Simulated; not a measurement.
# MgV2O6: from the listed structure to its properties, part 2 of 3

This session takes MgV2O6 and sets out to relax cell and atoms, see whether it has a gap, which orbitals make up the states near it and how charge is shared and locate the band edges and the effective masses.

DFT r2SCAN, scalar-relativistic, plane waves, PAW.

**4. Electronic structure at the relaxed geometry**

input.yaml

```yaml
crystal:
  lattice:
    - [4.6627661724, -1.7196453864, 0.0045880579]
    - [4.6627661724, 1.7196453864, 0.0045880579]
    - [-2.5027415915, 0.0, 6.30389564]
  atoms:
    - { symbol: Mg, position: [0.0, 0.0, 0.0] }
    - { symbol: V, position: [0.8048775854, 0.8048775854, 0.3404779169] }
    - { symbol: V, position: [0.1951224146, 0.1951224146, 0.6595220831] }
    - { symbol: O, position: [0.9584613574, 0.9584613574, 0.2734669917] }
    - { symbol: O, position: [0.0415386426, 0.0415386426, 0.7265330083] }
    - { symbol: O, position: [0.6915275767, 0.6915275767, 0.5636011711] }
    - { symbol: O, position: [0.3084724233, 0.3084724233, 0.4363988289] }
    - { symbol: O, position: [0.651197212, 0.651197212, 0.1146130278] }
    - { symbol: O, position: [0.348802788, 0.348802788, 0.8853869722] }
basis:
  ecutwfc: 500
kpoints:
  mp_grid: { grid: [8, 8, 4] }
  band_path:
    path:
      - [[0.0, 0.0, 0.0], [-0.28933305, 0.28933305, 0.0]]
      - [[-0.71066695, -0.28933305, 0.0], [-0.5, -0.5, 0.0], [0.0, 0.0, 0.0], [-0.5, -0.5, 0.5], [-0.730573, -0.269427, 0.5]]
      - [[-0.269427, 0.269427, 0.5], [0.0, 0.0, 0.5], [0.0, 0.0, 0.0]]
      - [[-0.5, 0.0, 0.5], [0.0, 0.0, 0.0], [-0.5, 0.0, 0.0]]
    npoints: 14
hamiltonian:
  xc: r2scan
scf:
  occupations: { method: gaussian, width: 0.02 }
  n_extra_bands: 22
output:
  forces: true
  stress: true
  eigenvalues: true
  populations: true
  dos: { projected: true, de: 0.02, nscf_kmesh: { grid: [12, 12, 6] } }
  bader: true
  write_density: true
  write_potential: true
  elf: true
  volumetric_format: npy
```

Launch:

```sh
> dft run input.yaml --threads 2 --pin off --max-ram 5120MiB --backend cpu --events-out ev --progress --plain --runs-dir out
```

Log:

```text
Warning: RAYON_NUM_THREADS=2 ignored (pool sized by the plan → 2); use --threads N
scf.n_extra_bands = 22 over 36 filled bands (N_el = 72.0): the run solves 58 bands
Engine: dft, x86_64-unknown-linux-gnu
Pseudopotentials: kind: paw
Pseudopotential: Mg, paw, valence charge 10, recommended cutoff 500 eV (meta_gga), Mg.paw
Pseudopotential: V, paw, valence charge 13, recommended cutoff 500 eV (meta_gga), V.paw
Pseudopotential: O, paw, valence charge 6, recommended cutoff 500 eV (meta_gga), O.paw
Functional definition: r2SCAN
  parameter k0 = 0.174
  parameter k1 = 0.065
  parameter a1 = 4.9479
  exchange = r2scan_x(k0 = k0, k1 = k1, a1 = a1)
  correlation = r2scan_c
Crystal: 9 atoms, lattice volume = 101.133 Å³
Basis set: ecut = 500 eV, 2567 PW (Γ), exchange–correlation on 160×160×200 points (64 copies of the dense FFT grid, shifted against one another)
Bands: 58, of which v1, the nominal top of the filled ones, is band 36 counted from 1 (35 counted from 0)
Symmetry: 4 space group operations
Space group: C2/m (ITA 12), of the structure as read, at distance tolerance 4.7e-5 Å
k-points: 78 of 256
Non-local potential: Mg, projectors of the file, l = 0: 3, l = 1: 2, l = 2: 1
Non-local potential: V, projectors of the file, l = 0: 3, l = 1: 2, l = 2: 3, l = 3: 1
Non-local potential: O, projectors of the file, l = 0: 2, l = 1: 2, l = 2: 1
PAW form: soft (Blöchl's): semilocal exchange-correlation on the pseudo side does not see the compensation charge
PAW frozen core: Mg, regenerated for the run's functional (the file was generated under x = pbe(κ = 0.804, μ = 0.2195149727645171), c = pbe(β = 0.06672455060314922))
PAW frozen core: V, regenerated for the run's functional (the file was generated under x = pbe(κ = 0.804, μ = 0.2195149727645171), c = pbe(β = 0.06672455060314922))
PAW frozen core: O, regenerated for the run's functional (the file was generated under x = pbe(κ = 0.804, μ = 0.2195149727645171), c = pbe(β = 0.06672455060314922))
PAW one-centre angular grid: Mg, 302 points (default); XC on 224 Gauss nodes
PAW one-centre angular grid: V, 590 points (default); XC on 160 Gauss nodes
PAW one-centre angular grid: O, 302 points (default); XC on 160 Gauss nodes
Initial density: superposition of atomic densities (neutral atoms: chi_scale 0, normalization atom), corrected by the library's trained network
Initial wavefunctions: pseudopotential atomic-orbital guess
Functional: x = r2scan, c = r2scan; τ floored in thin density (d = 2e-4 eV/Å³)
SCF iter   1: F=—  HF=-11180.382416 eV  |F-HF|=—  |Δ(HF+E_count)|=         —  Δρ=3.15e-2  dr2=1.25e0  dr2_τ=5.93e-1  ethr=1.77e-3  ⟨swp⟩=6.0  Hψ=19622  notcnv=0  defer=79
preconditioner: auto → Resta (q_TF=auto, 2.578 Å⁻¹)  ε∞=3.4  [insulator: Δε(μ)=3.502 eV  Ē_g=16.546 eV  σ=0.020 eV  W_gap=1.00  n_scr=24 (ndim 8)  ℏωp=25.6 eV  f_vac=0.063  D(μ)=0.00/eV (n_scr^D=0)  ε∞_Penn≈3.4]
SCF iter   2: F=—  HF=-11180.611562 eV  |F-HF|=—  |Δ(HF+E_count)|=   2.29e-1  Δρ=4.09e-2  dr2=1.85e0  dr2_τ=1.52e-1  ethr=1.73e-3  ⟨swp⟩=2.9  Hψ=8286  notcnv=0  defer=1260
SCF iter   3: F=—  HF=-11180.401954 eV  |F-HF|=—  |Δ(HF+E_count)|=   2.10e-1  Δρ=7.33e-3  dr2=2.98e-2  dr2_τ=2.35e-3  ethr=1.73e-3  ⟨swp⟩=2.0  Hψ=5113  notcnv=0  defer=1260
SCF iter   4: F=—  HF=-11180.402342 eV  |F-HF|=—  |Δ(HF+E_count)|=   3.88e-4  Δρ=3.75e-3  dr2=1.57e-2  dr2_τ=1.17e-3  ethr=4.14e-5  ⟨swp⟩=2.4  Hψ=5613  notcnv=0  defer=1260
SCF iter   5: F=—  HF=-11180.401158 eV  |F-HF|=—  |Δ(HF+E_count)|=   1.18e-3  Δρ=1.36e-3  dr2=2.18e-3  dr2_τ=1.21e-4  ethr=2.18e-5  ⟨swp⟩=2.0  Hψ=4067  notcnv=0  defer=1260
SCF iter   6: F=—  HF=-11180.400907 eV  |F-HF|=—  |Δ(HF+E_count)|=   2.51e-4  Δρ=4.16e-4  dr2=2.08e-4  dr2_τ=8.63e-6  ethr=3.03e-6  ⟨swp⟩=2.0  Hψ=5249  notcnv=0  defer=1260
SCF iter   7: F=—  HF=-11180.400885 eV  |F-HF|=—  |Δ(HF+E_count)|=   2.21e-5  Δρ=8.57e-5  dr2=8.15e-6  dr2_τ=3.25e-7  ethr=2.89e-7  ⟨swp⟩=2.0  Hψ=3936  notcnv=0  defer=1260
SCF iter   8: F=—  HF=-11180.401038 eV  |F-HF|=—  |Δ(HF+E_count)|=   1.53e-4  Δρ=4.75e-5  dr2=2.27e-6  dr2_τ=2.50e-7  ethr=1.13e-8  ⟨swp⟩=2.1  Hψ=5378  notcnv=0  defer=1260
SCF iter   9: F=—  HF=-11180.401038 eV  |F-HF|=—  |Δ(HF+E_count)|=   3.28e-7  Δρ=1.45e-5  dr2=2.11e-7  dr2_τ=1.78e-8  ethr=3.15e-9  ⟨swp⟩=2.0  Hψ=4835  notcnv=0  defer=1260
SCF iter  10: F=-11180.401038 eV  HF=-11180.401038 eV  |F-HF|=9.42e-9  |Δ(HF+E_count)|=   4.53e-9  Δρ=4.00e-6  dr2=1.72e-8  dr2_τ=5.24e-10  ethr=1.39e-10  ⟨swp⟩=13.8  Hψ=30074  notcnv=0
SCF 1 converged in 10 iterations: F = -11180.401038 eV  dr2 = 1.72e-8
NSCF: frozen V_eff on 130 k-points
NSCF: frozen V_eff on 242 k-points
SCF converged after 10 iterations
Free energy (F): -11180.401038 eV
Harris-Foulkes:  -11180.401038 eV  (|F-HF|=9.42e-9)
Internal energy: -11180.401038 eV  (E = F + TS)
E sigma→0 (E₀):  -11180.401038 eV
Fermi energy:    7.098430 eV
--- Per-component energies (eV) ---
  E_band       = -1023.425668
  E_kinetic    = 1806.639219
  E_local      = -6585.914102  (includes V_loc(G=0)·N_el)
  E_nonlocal   = 275.468834
  E_hartree    = 2558.674783
  E_xc         = -721.585459
  E_vxc        = -1044.796287  (∫ρ·V_xc dr)
  E_paw        = -3490.907009  (= ΣΔE_a)
  E_vpaw       = -661.522052  (= ΣTr[D̂ρ^β])
  E_aug_tail   = 0.006484  (compensation charges beyond the density's cutoff)
  E_vtau       = 69.346256  (kinetic-family band-sum trace: ∫τ·v_τ [+ j·A + Jᵃ·Aᵃ] dr)
  E_ewald      = -5022.034373
  E_core_change = -0.749415  (= ΣΔE_core)
  E_smearing   = -0.000000  (= −TS)
  E_closure    = 0.000000  (closes the sum)
  Σ components = -11180.401038   (vs F -11180.401038, Δ=0.00e0)
--- Forces (eV/Å), atoms counted from 1 ---
  atom   1  Mg     0.00000000     0.00000000     0.00000000
  atom   2  V     -0.00024250    -0.00000000     0.00038343
  atom   3  V      0.00024250     0.00000000    -0.00038343
  atom   4  O      0.00184020    -0.00000000    -0.00010748
  atom   5  O     -0.00184020     0.00000000     0.00010748
  atom   6  O     -0.00102332     0.00000000     0.00073459
  atom   7  O      0.00102332    -0.00000000    -0.00073459
  atom   8  O     -0.00239337     0.00000000    -0.00207806
  atom   9  O      0.00239337    -0.00000000     0.00207806
  max |Σ_I F_I| component: 0.00e0 eV/Å
--- Stress (GPa, compression-positive) ---
        0.024342      -0.000000       0.003429
       -0.000000       0.017535       0.000000
        0.003399       0.000000       0.022008
  P = ⅓ Tr σ = 0.0213 GPa (0.213 kbar)
--- Band table (eV; the first three rows and the last of 78) ---
  k-point 0: bands = ["-69.7515", "-60.8943", "-60.8857", "-34.9035", "-34.8457", "-34.8270", "-33.7449", "-33.7344", "-33.6883", "-33.6103", "-33.5517", "-33.5293", "-13.1829", "-12.0089", "-11.8855", "-11.5291", "-11.3008", "-11.2137", "1.0202", "1.0559", "1.2018", "2.0721", "2.3843", "2.5985", "2.7743", "2.7928", "3.3384", "3.4478", "3.5249", "3.7236", "4.1620", "4.4837", "4.5129", "4.7672", "5.0304", "5.1679", "8.9049", "8.9411", "9.6609", "9.7201", "10.6324", "10.7468", "11.1071", "11.1298", "11.9651", "12.4392", "13.1259", "16.5465", "18.0862", "18.1440", "19.7835", "20.8020", "21.3530", "21.9862", "22.3029", "22.9927", "23.6247", "23.7322"]
  k-point 1: bands = ["-69.7515", "-60.8943", "-60.8857", "-34.9035", "-34.8457", "-34.8270", "-33.7445", "-33.7346", "-33.6880", "-33.6106", "-33.5517", "-33.5293", "-13.1579", "-12.0849", "-11.8515", "-11.5200", "-11.3019", "-11.2099", "1.0249", "1.0548", "1.4168", "1.8763", "2.5496", "2.6553", "2.7750", "2.8097", "3.1287", "3.3158", "3.6677", "3.6685", "4.1407", "4.2783", "4.6869", "4.7834", "4.9467", "5.2169", "8.7918", "9.0584", "9.5247", "9.7917", "10.6219", "10.7589", "11.1034", "11.2807", "11.8459", "12.4549", "13.5326", "16.0457", "17.5654", "18.8507", "19.9147", "20.5741", "21.6558", "22.1737", "22.2998", "23.0113", "23.2969", "23.5938"]
  k-point 2: bands = ["-69.7515", "-60.8943", "-60.8857", "-34.9035", "-34.8457", "-34.8270", "-33.7442", "-33.7350", "-33.6878", "-33.6109", "-33.5517", "-33.5293", "-13.1311", "-12.1464", "-11.8326", "-11.5122", "-11.3030", "-11.2062", "1.0296", "1.0523", "1.6500", "2.0085", "2.2629", "2.6005", "2.7074", "2.8244", "3.2612", "3.2787", "3.6017", "3.7312", "4.0709", "4.1856", "4.7538", "4.8381", "4.8383", "5.2370", "8.7402", "9.1142", "9.4457", "9.8138", "10.6133", "10.7692", "11.1258", "11.5604", "11.5769", "12.4623", "14.1710", "15.3102", "17.4667", "19.0204", "20.3261", "20.3386", "21.8825", "22.0612", "22.4578", "23.0406", "23.2264", "23.4570"]
  k-point 77: bands = ["-69.7515", "-60.8933", "-60.8867", "-34.9036", "-34.8457", "-34.8271", "-33.7518", "-33.7295", "-33.6894", "-33.6087", "-33.5528", "-33.5283", "-12.9700", "-12.0029", "-11.8859", "-11.5960", "-11.4005", "-11.2812", "0.7956", "1.0657", "1.3209", "1.4634", "1.5614", "2.7125", "2.9148", "3.5537", "3.5543", "3.7854", "3.8797", "4.1296", "4.1657", "4.1900", "4.4388", "4.5976", "4.8759", "5.3816", "8.9534", "8.9864", "9.2623", "9.7313", "10.4684", "10.7588", "11.0466", "11.1584", "11.9992", "12.2274", "15.1553", "15.4872", "17.9334", "18.0097", "19.4853", "20.5081", "21.4508", "21.9791", "22.8354", "23.0564", "23.1522", "23.6141"]
--- Löwdin populations: 9 sites ---
  site symbol       q [e]
     0     Mg      8.3644
     1      V     11.5466
     2      V     11.5466
     3      O      6.6792
     4      O      6.6792
     5      O      6.6986
     6      O      6.6986
     7      O      6.7540
     8      O      6.7540
  spilling = 0.003870 (of n_electrons = 72.000000)
--- Bader charges: 9 sites ---
  site symbol  charge [e]  shift [e]
     0     Mg      1.7837     0.0039
     1      V      2.3228     0.0105
     2      V      2.3228     0.0105
     3      O     -1.0179     0.0054
     4      O     -1.0179     0.0054
     5      O     -1.1042     0.0021
     6      O     -1.1042     0.0021
     7      O     -1.0925     0.0050
     8      O     -1.0925     0.0050
  estimated error of the sums over rays = 5.6e-4 e
```

Run time: 4.5 min. Hardware: 2 threads of Intel Xeon at 2.50GHz (Skylake/Cascade Lake), shared host; peak memory 1.4 GiB.

Per atom:

```csv
atom,Löwdin electrons,Bader charge (e),Bader volume (Å³)
Mg1,8.36,+1.78,5.0
V2,11.55,+2.32,6.7
V3,11.55,+2.32,6.7
O4,6.68,-1.02,14.4
O5,6.68,-1.02,14.4
O6,6.70,-1.10,11.9
O7,6.70,-1.10,11.9
O8,6.75,-1.09,15.0
O9,6.75,-1.09,15.0
```

The Löwdin counts miss 0.28 of the 72 electrons, which the atomic orbitals do not span, so they are no charges.

bands.tsv at the labelled points (eV, zero at the valence-band top; the bands nearest the gap):

| point | band 33 | band 34 | band 35 | band 36 | band 37 | band 38 | band 39 | band 40 |
| --- | --- | --- | --- | --- | --- | --- | --- | --- |
| Γ | -1.08 | -0.82 | -0.56 | -0.42 | 3.32 | 3.35 | 4.07 | 4.13 |
| C | -0.67 | -0.60 | -0.33 | -0.32 | 3.06 | 3.11 | 3.49 | 3.86 |
| C2 | -0.67 | -0.60 | -0.33 | -0.32 | 3.06 | 3.11 | 3.49 | 3.86 |
| Y2 | -0.97 | -0.95 | -0.39 | -0.31 | 3.28 | 3.50 | 3.77 | 4.07 |
| Γ | -1.08 | -0.82 | -0.56 | -0.42 | 3.32 | 3.35 | 4.07 | 4.13 |
| M2 | -1.15 | -0.99 | -0.71 | -0.21 | 3.36 | 3.40 | 3.67 | 4.14 |
| D | -0.79 | -0.71 | -0.50 | -0.38 | 3.07 | 3.18 | 3.51 | 3.69 |
| D2 | -0.79 | -0.71 | -0.50 | -0.38 | 3.07 | 3.18 | 3.51 | 3.69 |
| A | -0.84 | -0.75 | -0.75 | -0.35 | 3.15 | 3.52 | 3.86 | 4.22 |
| Γ | -1.08 | -0.82 | -0.56 | -0.42 | 3.32 | 3.35 | 4.07 | 4.13 |
| L2 | -0.91 | -0.68 | -0.62 | 0.00 | 3.07 | 3.14 | 3.41 | 3.76 |
| Γ | -1.08 | -0.82 | -0.56 | -0.42 | 3.32 | 3.35 | 4.07 | 4.13 |
| V2 | -0.77 | -0.49 | -0.45 | -0.30 | 3.04 | 3.12 | 3.52 | 3.85 |

Highest filled and lowest empty level along the path:

```
distance (1/Å)  highest filled (eV)  lowest empty (eV)
          0.00                -0.42               3.32
          0.30                -0.34               3.43
          0.60                -0.21               3.24
          0.91                -0.38               3.11
          1.11                -0.29               3.05
          1.33                -0.19               3.29
          1.55                -0.26               3.42
          1.77                -0.31               3.29
          1.98                -0.26               3.27
          2.19                -0.22               3.25
          2.40                -0.31               3.28
          2.60                -0.41               3.32
          2.81                -0.29               3.33
          3.01                -0.23               3.35
          3.21                -0.21               3.36
          3.44                -0.25               3.40
          3.69                -0.37               3.37
          3.93                -0.27               3.12
          4.11                -0.38               3.07
          4.39                -0.20               3.15
          4.67                -0.18               3.35
          4.95                -0.34               3.19
          5.16                -0.35               3.15
          5.30                -0.37               3.19
          5.45                -0.40               3.25
          5.59                -0.42               3.32
          5.81                -0.05               3.04
          6.11                -0.25               3.35
          6.41                -0.36               3.35
          6.70                -0.41               3.32
          6.98                -0.23               3.45
          7.26                -0.15               3.25
          7.54                -0.29               3.04
```

States per cell in windows of 1 eV, from dos.tsv and pdos.tsv (zero at the valence-band top):

```csv
from,to,total,V 3d,O 2p
-5,-4,5.41,1.41,3.76
-4,-3,7.20,1.64,5.32
-3,-2,7.85,1.55,6.00
-2,-1,7.08,0.74,6.12
-1,0,7.63,0.23,7.25
0,1,0.02,0.00,0.02
1,2,0.00,0.00,0.00
2,3,0.10,0.08,0.02
3,4,7.31,5.29,1.70
4,5,4.42,2.91,1.31
5,6,4.05,2.49,1.18
6,7,3.33,1.92,1.15
7,8,0.85,0.45,0.30
8,9,0.40,0.01,0.04
```

A further 37 or so states lie below the table's range.

Axes a, b and c in the maps are those of this run's conventional cell (a, b, c = 9.326, 3.439, 6.783 Å).

Density in a lattice plane of the grid's cell (edges 9.33 and 6.78 Å, at 0.000 of the third edge), which holds Mg and V and O.

Values in e/Å³, 8 rows by 12 columns:
```
 0.31  0.45  0.15  0.59  6.98  1.48  0.06  0.04  0.02  0.02  0.04  0.11
 3.45  4.85  1.78  3.10  0.74  0.09  0.02  0.03  0.08  0.16  0.06  0.12
 1.55  0.87 11.47  3.36  0.17  0.07  0.02  0.11  2.63  2.45  0.13  0.18
 0.10  0.12  0.24  0.90  4.27  0.37  0.03  0.37  4.27  0.90  0.24  0.12
 1.55  0.18  0.13  2.45  2.63  0.11  0.02  0.07  0.17  3.36 11.47  0.87
 3.45  0.12  0.06  0.16  0.08  0.03  0.02  0.09  0.74  3.10  1.78  4.85
 0.31  0.11  0.04  0.02  0.02  0.04  0.06  1.48  6.98  0.59  0.15  0.45
31.52  0.42  0.03  0.05  0.56  0.70  0.12  0.70  0.56  0.05  0.03  0.42
```
Columns run along the first of these edges and rows up along the second, over one cell in 12 and 8 even steps from the bottom left corner. Atoms in the plane (fractional): Mg at (0.00, 0.00), V at (0.80, 0.34), V at (0.20, 0.66), O at (0.96, 0.27), O at (0.04, 0.73), O at (0.69, 0.56), O at (0.31, 0.44), O at (0.65, 0.11), O at (0.35, 0.89).

ELF in the same plane.

Ten even steps from '0' (0.01) to '9' (0.86):
```
411200598796013320000014
289721785795000000000000
988822369850000001100017
838478722200000147741049
995588810100001699982049
641686248851006964971015
000001899981018999810000
651017946960015884268614
994028999610000101888559
894014774100000222787483
971000110000005896322888
200000000000059758712798
441000002331069789500211
141000169994049996100014
```
Columns run along the first of these edges and rows up along the second, over one cell in 24 and 14 even steps from the bottom left corner. Atoms in the plane (fractional): Mg at (0.00, 0.00), V at (0.80, 0.34), V at (0.20, 0.66), O at (0.96, 0.27), O at (0.04, 0.73), O at (0.69, 0.56), O at (0.31, 0.44), O at (0.65, 0.11), O at (0.35, 0.89).

Both are smooth fields of the valence electrons: close to the nuclei they are not physical.

Outside the cores ELF peaks at 0.87 on the O–Mg line, 0.7 Å from O; 0.86 beside O, off the lines to its neighbours, 0.6 Å from O; 0.85 in the shell around O, 0.6 Å from O.

**5. Seeking the band edges over the whole zone**

input.yaml

```yaml
crystal:
  lattice:
    - [4.6627661724, -1.7196453864, 0.0045880579]
    - [4.6627661724, 1.7196453864, 0.0045880579]
    - [-2.5027415915, 0.0, 6.30389564]
  atoms:
    - { symbol: Mg, position: [0.0, 0.0, 0.0] }
    - { symbol: V, position: [0.8048775854, 0.8048775854, 0.3404779169] }
    - { symbol: V, position: [0.1951224146, 0.1951224146, 0.6595220831] }
    - { symbol: O, position: [0.9584613574, 0.9584613574, 0.2734669917] }
    - { symbol: O, position: [0.0415386426, 0.0415386426, 0.7265330083] }
    - { symbol: O, position: [0.6915275767, 0.6915275767, 0.5636011711] }
    - { symbol: O, position: [0.3084724233, 0.3084724233, 0.4363988289] }
    - { symbol: O, position: [0.651197212, 0.651197212, 0.1146130278] }
    - { symbol: O, position: [0.348802788, 0.348802788, 0.8853869722] }
basis:
  ecutwfc: 500
kpoints:
  mp_grid: { grid: [8, 8, 4] }
  band_path: { path: [VBM, CBM], npoints: 2 }
hamiltonian:
  xc: r2scan
scf:
  occupations: { method: gaussian, width: 0.02 }
output:
  forces: false
  stress: false
  eigenvalues: true
checkpoint:
  read: start.run
  write: ck
  compress: false
  write_wavefunctions: false
  write_every: 100000
```

Launch:

```sh
> dft run input.yaml --threads 2 --pin off --max-ram 5120MiB --backend cpu --events-out ev --progress --plain --runs-dir out
```

Log, shortened:

```text
Warning: RAYON_NUM_THREADS=2 ignored (pool sized by the plan → 2); use --threads N
[...]
[... 5 set-up lines as earlier in the session ...]
[...]
Crystal: 9 atoms, lattice volume = 101.133 Å³
[...]
NSCF: frozen V_eff on 16 k-points
NSCF: frozen V_eff on 34 k-points
NSCF: frozen V_eff on 13 k-points
NSCF: frozen V_eff on 28 k-points
NSCF: frozen V_eff on 16 k-points
NSCF: frozen V_eff on 12 k-points
NSCF: frozen V_eff on 28 k-points
NSCF: frozen V_eff on 12 k-points
NSCF: frozen V_eff on 28 k-points
NSCF: frozen V_eff on 12 k-points
NSCF: frozen V_eff on 3 k-points
SCF converged after 2 iterations
Free energy (F): -11180.401038 eV
[...]
E sigma→0 (E₀):  -11180.401038 eV
Fermi energy:    7.098447 eV
[...]
--- Band table (eV; the first three rows and the last of 78) ---
[...]
```

Wall time 88 s (2 threads of Intel Xeon at 2.50GHz (Skylake/Cascade Lake), shared host); peak memory 0.87 GiB.

start.run is the saved state of the run that this one goes on from.

(Part 2 of 3 ends here.)
